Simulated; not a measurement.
# SrEr2O4 (Pm): reference runs

Reference runs on SrEr2O4: the cell as given and a disturbed copy.

Program: an electronic-structure code. These are calculated values, not measurements. Logs are shortened: lines on timing, memory, paths and dates and some standing lists are left out, and cuts for length are marked.

## 1. Starting point

Symmetry: Pm, No. 6, monoclinic system. Conventional cell: a = 5.871 Å, b = 3.347 Å, c = 7.062 Å, α = 90.00°, β = 96.77°, γ = 90.00°. Er (site symmetry m) has 5 O at 2.14 to 2.32 Å as nearest neighbours. Er (site symmetry m) has 5 O at 2.10 to 2.35 Å as nearest neighbours. Sr (site symmetry m) has 4 O at 2.32 to 2.57 Å as nearest neighbours. Around O (site symmetry m) lie 2 Er at 2.32 Å and 2 Sr at 2.42 Å. O (site symmetry m) has 2 Er at 2.16 Å and 1 Sr at 2.32 Å as nearest neighbours. O (site symmetry m) is surrounded by 3 Er at 2.10 to 2.19 Å. Around O (site symmetry m) lie 3 Er at 2.14 to 2.35 Å.

The cell comes from a database or a generator and needn't be the stable form of this composition.

## 2. Single point, PBE, collinear spin, ferromagnetic start

File input.yaml:

```yaml
crystal:
  lattice:
    - [5.870796, 0.0, 0.0]
    - [0.0, 3.346731, 0.0]
    - [-0.832883, 0.0, 7.012551]
  atoms:
    - { symbol: Er, position: [0.788883, 0.0, 0.122575], spin: 3.0 }
    - { symbol: Er, position: [0.339019, 0.5, 0.403342], spin: 3.0 }
    - { symbol: Sr, position: [0.876197, 0.0, 0.669704] }
    - { symbol: O, position: [0.882401, 0.5, 0.918194] }
    - { symbol: O, position: [0.485296, 0.0, 0.569194] }
    - { symbol: O, position: [0.582162, 0.5, 0.207944] }
    - { symbol: O, position: [0.05791, 0.0, 0.355582] }
hamiltonian:
  xc: pbe
  pseudopotentials: { kind: paw }
magnetization:
  spin_polarized: true
kpoints:
  mp_grid: { grid: [5, 8, 4] }
scf:
  occupations: { method: fermi_dirac, width: 0.05 }
output:
  forces: true
  stress: true
  eigenvalues: true
```

Potentials or basis: built-in PAW.

Launch:

```bash
dft run input.yaml --threads 4 --pin off --max-ram 10240MiB --backend cpu --events-out ev --progress --plain --runs-dir out
```

What it wrote:

```text
Warning: where this run starts from atoms, the 4f shell of Er (site 0, from 0) starts with a moment of 2.52 μB, by Hund's first rule and in the place of the 3.00 μB that the deck gives it, the electrons of either spin spread evenly over its orbitals. The first iterations hold it so, then one of them chooses the order of the orbitals in the run's own bands; that SCF has its whole band count from the start. From atoms the spins of two such shells start parallel, and a state with them opposed can lie lower; the other sense is tried behind the close alone, where the run goes by scf.lower_state_search: standard or full and nothing bars that. To start from spheres of the given moment, with no order chosen, type scf.initial_density.shell_occupations: []
Warning: where this run starts from atoms, the 4f shell of Er (site 1, from 0) starts with a moment of 2.52 μB, by Hund's first rule and in the place of the 3.00 μB that the deck gives it, the electrons of either spin spread evenly over its orbitals. The first iterations hold it so, then one of them chooses the order of the orbitals in the run's own bands; that SCF has its whole band count from the start. From atoms the spins of two such shells start parallel, and a state with them opposed can lie lower; the other sense is tried behind the close alone, where the run goes by scf.lower_state_search: standard or full and nothing bars that. To start from spheres of the given moment, with no order chosen, type scf.initial_density.shell_occupations: []
Warning: RAYON_NUM_THREADS=4 ignored (pool sized by the plan → 4); use --threads N
Engine: dft, x86_64-unknown-linux-gnu
Pseudopotentials: kind: paw
Pseudopotential: Er, paw, valence charge 22, recommended cutoff 420 eV (normal), Er.paw
Pseudopotential: Sr, paw, valence charge 10, recommended cutoff 420 eV (normal), Sr.paw
Pseudopotential: O, paw, valence charge 6, recommended cutoff 420 eV (normal), O.paw
Functional definition: PBE
  parameter kappa = 0.804
  parameter beta = 0.06672455060314922
  exchange = pbe_x(kappa = kappa, mu = beta*pi^2/3)
  correlation = pbe_c(beta = beta)
Crystal: 7 atoms, lattice volume = 137.782 Å³
Basis set: ecut = 420 eV, 2697 PW (Γ), exchange–correlation on 80×48×96 points (8 copies of the dense FFT grid, shifted against one another)
Bands: 51, of which v1, the nominal top of the filled ones, is band 39 counted from 1 (38 counted from 0)
Symmetry: 2 space group operations
Space group: Pm (ITA 6), of the structure as read, at distance tolerance 5.2e-5 Å
Magnetic group: BNS 6.18 (UNI 25), of the structure as read, at distance tolerance 5.2e-5 Å
k-points: 55 of 160 (time reversal used)
Non-local potential: Er, projectors of the file, l = 0: 3, l = 1: 2, l = 2: 2, l = 3: 3
Non-local potential: Sr, projectors of the file, l = 0: 3, l = 1: 2, l = 2: 2
Non-local potential: O, projectors of the file, l = 0: 2, l = 1: 2, l = 2: 1
PAW form: soft (Blöchl's): semilocal exchange-correlation on the pseudo side does not see the compensation charge
PAW one-centre angular grid: Er, 590 points (default); XC on 64 Gauss nodes
PAW one-centre angular grid: Sr, 110 points (default); XC on 64 Gauss nodes
PAW one-centre angular grid: O, 110 points (default); XC on 64 Gauss nodes
Initial density: superposition of atomic densities (chi_scale 0.1, normalization cell, long waves kept (reshape's long-wave potential 0.07 eV rms))
Initial wavefunctions: pseudopotential atomic-orbital guess
Functional: x = pbe(κ = 0.804, μ = 0.2195149727645171), c = pbe(β = 0.06672455060314922)
SCF iter   1: F=—  HF=-30002.136036 eV  |F-HF|=—  |Δ(HF+E_count)|=         —  Δρ=4.31e-2 (↑3.81e-2 ↓4.31e-2)  dr2=9.89e0  dr2_m=2.12e-1  M=5.999 μB ∫|m|=5.999 μB  β_m=0.30  ethr=3.10e-3  ⟨swp⟩=7.9  Hψ=26755  notcnv=0  defer=81
preconditioner: auto → Kerker (q_TF=auto, 2.481 Å⁻¹)  [metal: Δε(μ)=0.001 eV  Ē_g=12.491 eV  σ=0.050 eV  W_gap=0.00  n_scr=38 (ndim 8)  ℏωp=26.8 eV  f_vac=0.109  D(μ)=9.52/eV (n_scr^D=98)]
spin=Collinear: Kerker preconditioning applied to the charge; magnetization (m = ρ↑ − ρ↓) channel mixes plain (no charge-response kernel on spin).
[... 61 lines left out ...]
SCF iter  51: F=—  HF=-29998.605673 eV  |F-HF|=—  |Δ(HF+E_count)|=   5.88e-6  Δρ=9.59e-6 (↑1.55e-6 ↓9.59e-6)  dr2=4.29e-8  dr2_m=2.54e-8  M=6.000 μB ∫|m|=6.024 μB  β_m=0.97  ethr=2.49e-10  ⟨swp⟩=2.5  Hψ=10229  notcnv=0  defer=338
SCF iter  52: F=—  HF=-29998.605674 eV  |F-HF|=—  |Δ(HF+E_count)|=   1.28e-6  Δρ=9.43e-6 (↑1.90e-6 ↓9.43e-6)  dr2=4.58e-8  dr2_m=2.43e-8  M=6.000 μB ∫|m|=6.024 μB  β_m=0.19  ethr=5.50e-11  ⟨swp⟩=2.5  Hψ=10100  notcnv=0  defer=338
SCF iter  53: F=—  HF=-29998.605676 eV  |F-HF|=—  |Δ(HF+E_count)|=   1.62e-6  Δρ=9.04e-6 (↑1.18e-6 ↓9.04e-6)  dr2=3.86e-8  dr2_m=2.29e-8  M=6.000 μB ∫|m|=6.024 μB  β_m=0.17  ethr=5.50e-11  ⟨swp⟩=2.2  Hψ=9612  notcnv=0  defer=338
SCF iter  54: F=—  HF=-29998.605680 eV  |F-HF|=—  |Δ(HF+E_count)|=   4.75e-6  Δρ=8.51e-6 (↑1.62e-6 ↓8.51e-6)  dr2=2.69e-8  dr2_m=2.00e-8  M=6.000 μB ∫|m|=6.024 μB  β_m=0.35  ethr=4.94e-11  ⟨swp⟩=3.0  Hψ=11296  notcnv=0  defer=338
SCF iter  55: F=—  HF=-29998.605691 eV  |F-HF|=—  |Δ(HF+E_count)|=   1.08e-5  Δρ=7.68e-6 (↑3.44e-6 ↓7.68e-6)  dr2=6.24e-8  dr2_m=1.51e-8  M=6.000 μB ∫|m|=6.024 μB  β_m=1.00  ethr=3.45e-11  ⟨swp⟩=3.6  Hψ=14608  notcnv=0  defer=338
SCF iter  56: F=—  HF=-29998.605702 eV  |F-HF|=—  |Δ(HF+E_count)|=   1.11e-5  Δρ=7.14e-6 (↑2.89e-6 ↓7.14e-6)  dr2=4.58e-8  dr2_m=1.21e-8  M=6.000 μB ∫|m|=6.024 μB  β_m=1.00  ethr=3.45e-11  ⟨swp⟩=4.5  Hψ=15953  notcnv=0  defer=338
SCF iter  57: F=—  HF=-29998.605708 eV  |F-HF|=—  |Δ(HF+E_count)|=   5.71e-6  Δρ=6.69e-6 (↑1.47e-6 ↓6.69e-6)  dr2=1.46e-8  dr2_m=1.24e-8  M=6.000 μB ∫|m|=6.024 μB  β_m=1.00  ethr=3.45e-11  ⟨swp⟩=3.7  Hψ=14267  notcnv=0  defer=338
SCF iter  58: F=—  HF=-29998.605710 eV  |F-HF|=—  |Δ(HF+E_count)|=   1.77e-6  Δρ=6.48e-6 (↑6.18e-7 ↓6.48e-6)  dr2=8.25e-9  dr2_m=1.19e-8  M=6.000 μB ∫|m|=6.024 μB  β_m=1.00  ethr=1.88e-11  ⟨swp⟩=3.0  Hψ=11387  notcnv=0  defer=338
SCF iter  59: F=—  HF=-29998.605710 eV  |F-HF|=—  |Δ(HF+E_count)|=   1.60e-7  Δρ=6.47e-6 (↑9.76e-7 ↓6.47e-6)  dr2=1.07e-8  dr2_m=1.17e-8  M=6.000 μB ∫|m|=6.024 μB  β_m=1.00  ethr=1.06e-11  ⟨swp⟩=2.9  Hψ=10553  notcnv=0  defer=338
SCF iter  60: F=—  HF=-29998.605711 eV  |F-HF|=—  |Δ(HF+E_count)|=   1.03e-6  Δρ=6.36e-6 (↑4.34e-7 ↓6.36e-6)  dr2=7.10e-9  dr2_m=1.16e-8  M=6.000 μB ∫|m|=6.024 μB  β_m=1.00  ethr=1.06e-11  ⟨swp⟩=3.0  Hψ=10869  notcnv=0  defer=338
SCF iter  61: F=—  HF=-29998.605712 eV  |F-HF|=—  |Δ(HF+E_count)|=   1.05e-6  Δρ=6.29e-6 (↑8.45e-7 ↓6.29e-6)  dr2=9.47e-9  dr2_m=1.11e-8  M=6.000 μB ∫|m|=6.024 μB  ethr=9.10e-12  ⟨swp⟩=15.1  Hψ=39473  notcnv=0
Mixer restart at iter 61: flushing history
iteration 61: the SCF's residuals had fallen too slowly under its mixing. It goes on by minimising its free energy, and can end on another state than longer mixing would; under `scf.algorithm: density_mixing` no SCF does so, but by `scf.convergence.dm_fallback`
SCF iter  62: F=—  HF=-29998.605747 eV  |F-HF|=—  |Δ(HF+E_count)|=   3.56e-5  Δρ=1.27e-5 (↑1.27e-5 ↓9.04e-6)  dr2=4.79e-7  dr2_m=3.62e-8  M=6.000 μB ∫|m|=6.024 μB  ethr=9.10e-12  ⟨swp⟩=5.9  Hψ=51601  notcnv=0
SCF iter  63: F=—  HF=-29998.605791 eV  |F-HF|=—  |Δ(HF+E_count)|=   4.34e-5  Δρ=9.11e-6 (↑8.09e-6 ↓9.11e-6)  dr2=2.88e-7  dr2_m=7.81e-9  M=6.000 μB ∫|m|=6.024 μB  ethr=9.10e-12  ⟨swp⟩=6.8  Hψ=38053  notcnv=0
SCF iter  64: F=-29998.605791 eV  HF=-29998.605791 eV  |F-HF|=1.55e-8  |Δ(HF+E_count)|=   7.51e-8  Δρ=1.93e-6 (↑1.93e-6 ↓1.79e-6)  dr2=1.70e-8  dr2_m=2.31e-10  M=6.000 μB ∫|m|=6.024 μB  ethr=9.10e-12  ⟨swp⟩=3.5  Hψ=25986  notcnv=0
SCF iter  65: F=-29998.605791 eV  HF=-29998.605791 eV  |F-HF|=1.55e-8  |Δ(HF+E_count)|=    0.00e0  Δρ=1.93e-6 (↑1.93e-6 ↓1.79e-6)  dr2=1.70e-8  dr2_m=2.31e-10  M=6.000 μB ∫|m|=6.024 μB  ethr=9.10e-12  ⟨swp⟩=2.6  Hψ=23887  notcnv=0
SCF 1 converged in 65 iterations: F = -29998.605791 eV  dr2 = 1.70e-8
SCF converged after 65 iterations
Stability not told: the SCF's own minimisation came to no verdict on its close, and a probe of this close did not settle it; the lowest value that the minimisation read is 7.7e-3 (residual 3.5e-4): no lower mode is shown, and none is ruled out
Magnetization: 6.0000 μB (42.0000 up, 36.0000 down)
Absolute magnetization: 6.0152 μB (∫|ρ↑−ρ↓|, with the PAW one-centre terms)
Spin contamination: 0.0056 ħ² per cell (⟨S²⟩ above its minimum at these occupations)
Per-site moments (μB) at R_I (Å): [(2.870277587578767, 0.8836576645816863), (2.8562899297473443, 0.86588131185998), (0.0018314264318599345, 0.9573320051793055), (0.03073515613102297, 0.9560418771360174), (0.04961966917684389, 0.8916233657377298), (0.04332951447150586, 0.86588131185998), (0.030292756028018664, 0.8836576645816863)]
Free energy (F): -29998.605791 eV
Harris-Foulkes:  -29998.605791 eV  (|F-HF|=1.55e-8)
Internal energy: -29998.605551 eV  (E = F + TS)
E sigma→0 (E₀):  -29998.605671 eV
Entropy (-TS):   -0.000240 eV (-0.034 meV/atom)
Fermi energy:    7.571439 eV
--- Per-component energies (eV) ---
  E_band       = -268.451427
  E_kinetic    = 1725.160537
  E_local      = -14318.001981  (includes V_loc(G=0)·N_el)
  E_nonlocal   = 1683.349939
  E_hartree    = 6027.366236
  E_xc         = -873.357207
  E_vxc        = -1013.275657  (∫ρ·V_xc dr)
  E_paw        = -17552.900995  (= ΣΔE_a)
  E_vpaw       = -400.426234  (= ΣTr[D̂ρ^β])
  E_aug_tail   = 0.009720  (compensation charges beyond the density's cutoff)
  E_ewald      = -6690.231798
  E_smearing   = -0.000240  (= −TS)
  E_closure    = 0.000000  (closes the sum)
  Σ components = -29998.605791   (vs F -29998.605791, Δ=0.00e0)
--- Forces (eV/Å), atoms counted from 1 ---
  atom   1  Er     0.00248724    -0.00000000    -0.15137526
  atom   2  Er    -0.23253566    -0.00000000    -0.02552124
  atom   3  Sr     0.07911962     0.00000000     0.00194179
  atom   4  O      0.03916813    -0.00000000    -0.07438331
  atom   5  O      0.12320430     0.00000000     0.11270742
  atom   6  O     -0.01336887    -0.00000000    -0.01346846
  atom   7  O      0.00195284     0.00000000     0.15010803
  max |Σ_I F_I| component: 2.76e-5 eV/Å
--- Stress (GPa, compression-positive) ---
        0.543663       0.000000       0.028224
        0.000000       1.458966       0.000000
        0.028191       0.000000       0.584251
  P = ⅓ Tr σ = 0.8623 GPa (8.623 kbar)
--- Band table (eV; the first three rows and the last of 110) ---
  k-point 0 ↑: bands = ["-41.4121", "-41.2346", "-26.4051", "-15.7597", "-15.6041", "-15.3868", "-15.2424", "-14.9891", "-14.8351", "-9.6850", "-9.4653", "-9.2147", "-8.5269", "-8.1842", "-7.5264", "-7.2839", "3.4485", "3.8361", "4.0506", "4.0813", "4.1863", "4.2132", "4.3378", "4.4066", "4.4791", "4.5610", "4.7373", "4.7814", "4.9853", "5.0925", "5.1682", "5.2867", "5.2935", "5.4140", "5.4592", "5.7019", "5.7780", "6.1266", "6.1613", "6.1695", "6.2958", "6.4717", "9.4418", "10.6090", "11.8798", "12.5917", "13.1293", "13.3644", "13.5654", "13.9120", "13.9949"]
  k-point 1 ↑: bands = ["-41.4121", "-41.2346", "-26.4052", "-15.7605", "-15.5999", "-15.3856", "-15.2428", "-14.9891", "-14.8351", "-9.8640", "-9.3476", "-9.0939", "-8.5889", "-8.1844", "-7.5215", "-7.2892", "3.4475", "3.8591", "4.0486", "4.0756", "4.1875", "4.2413", "4.3330", "4.4062", "4.4571", "4.5741", "4.7641", "4.7809", "4.9801", "5.1104", "5.1675", "5.2836", "5.3136", "5.4157", "5.4638", "5.6780", "5.7109", "6.0498", "6.1526", "6.1892", "6.3082", "6.4330", "9.7641", "10.7923", "11.8595", "12.1705", "13.0116", "13.1208", "13.5779", "13.8535", "13.9317"]
  k-point 2 ↑: bands = ["-41.4121", "-41.2346", "-26.4053", "-15.7613", "-15.5958", "-15.3843", "-15.2430", "-14.9890", "-14.8351", "-9.9666", "-9.3251", "-8.8934", "-8.7118", "-8.1845", "-7.5159", "-7.2951", "3.4459", "3.8868", "4.0468", "4.0733", "4.1919", "4.2722", "4.3226", "4.4059", "4.4226", "4.5876", "4.7803", "4.7961", "4.9746", "5.1370", "5.1669", "5.2738", "5.3369", "5.4174", "5.4818", "5.5676", "5.7202", "5.9833", "6.1460", "6.2194", "6.3052", "6.3838", "10.2189", "11.0755", "11.3995", "12.0739", "12.6810", "13.1687", "13.4990", "13.6976", "13.8799"]
  k-point 54 ↓: bands = ["-40.1040", "-39.9331", "-26.2978", "-15.1692", "-15.0445", "-14.5788", "-14.4509", "-14.4048", "-14.2332", "-9.8755", "-9.2705", "-8.9820", "-8.5205", "-8.0335", "-7.6329", "-7.2230", "4.0056", "4.0532", "4.5519", "4.7374", "4.8830", "4.9182", "5.3087", "5.4108", "5.5037", "5.8194", "5.9365", "5.9426", "6.6143", "6.6848", "6.7790", "6.8391", "6.8642", "6.9023", "6.9870", "7.0724", "8.0020", "8.0947", "8.1475", "8.1887", "8.3014", "8.3558", "11.1452", "12.2231", "12.4797", "12.9654", "13.0492", "13.5015", "13.6826", "14.1090", "14.7383"]
```

Run time: 3.3 min. Hardware: 4 threads of Intel Xeon Platinum 8488C (Sapphire Rapids), shared host; peak memory 2.1 GiB.

What came out:

```
Free energy            : -29998.6058 eV
Pressure               : 0.9 GPa
Band gap on the k mesh : 0.71 eV, direct
Net moment             : 6.00 μB per cell
Absolute moment        : 6.02 μB per cell
Site moments           : Er +2.87, +2.86; Sr +0.00; O +0.03, +0.05, +0.04 μB
```

Caveat: the magnetic or orbital state may not be the lowest; odd divisions of the mesh miss points on the zone boundary, where band edges often lie, so the gap on the mesh can be too wide; the pressure holds a Pulay correction of +0.4 GPa for the finite cutoff; spin-orbit coupling is left out, which moves the levels of the heavy elements; without U or exact exchange the f levels are misplaced, which can shift volumes. The state reached can hang on the start; a lower one may exist.

(Continued in part 2 of 2.)
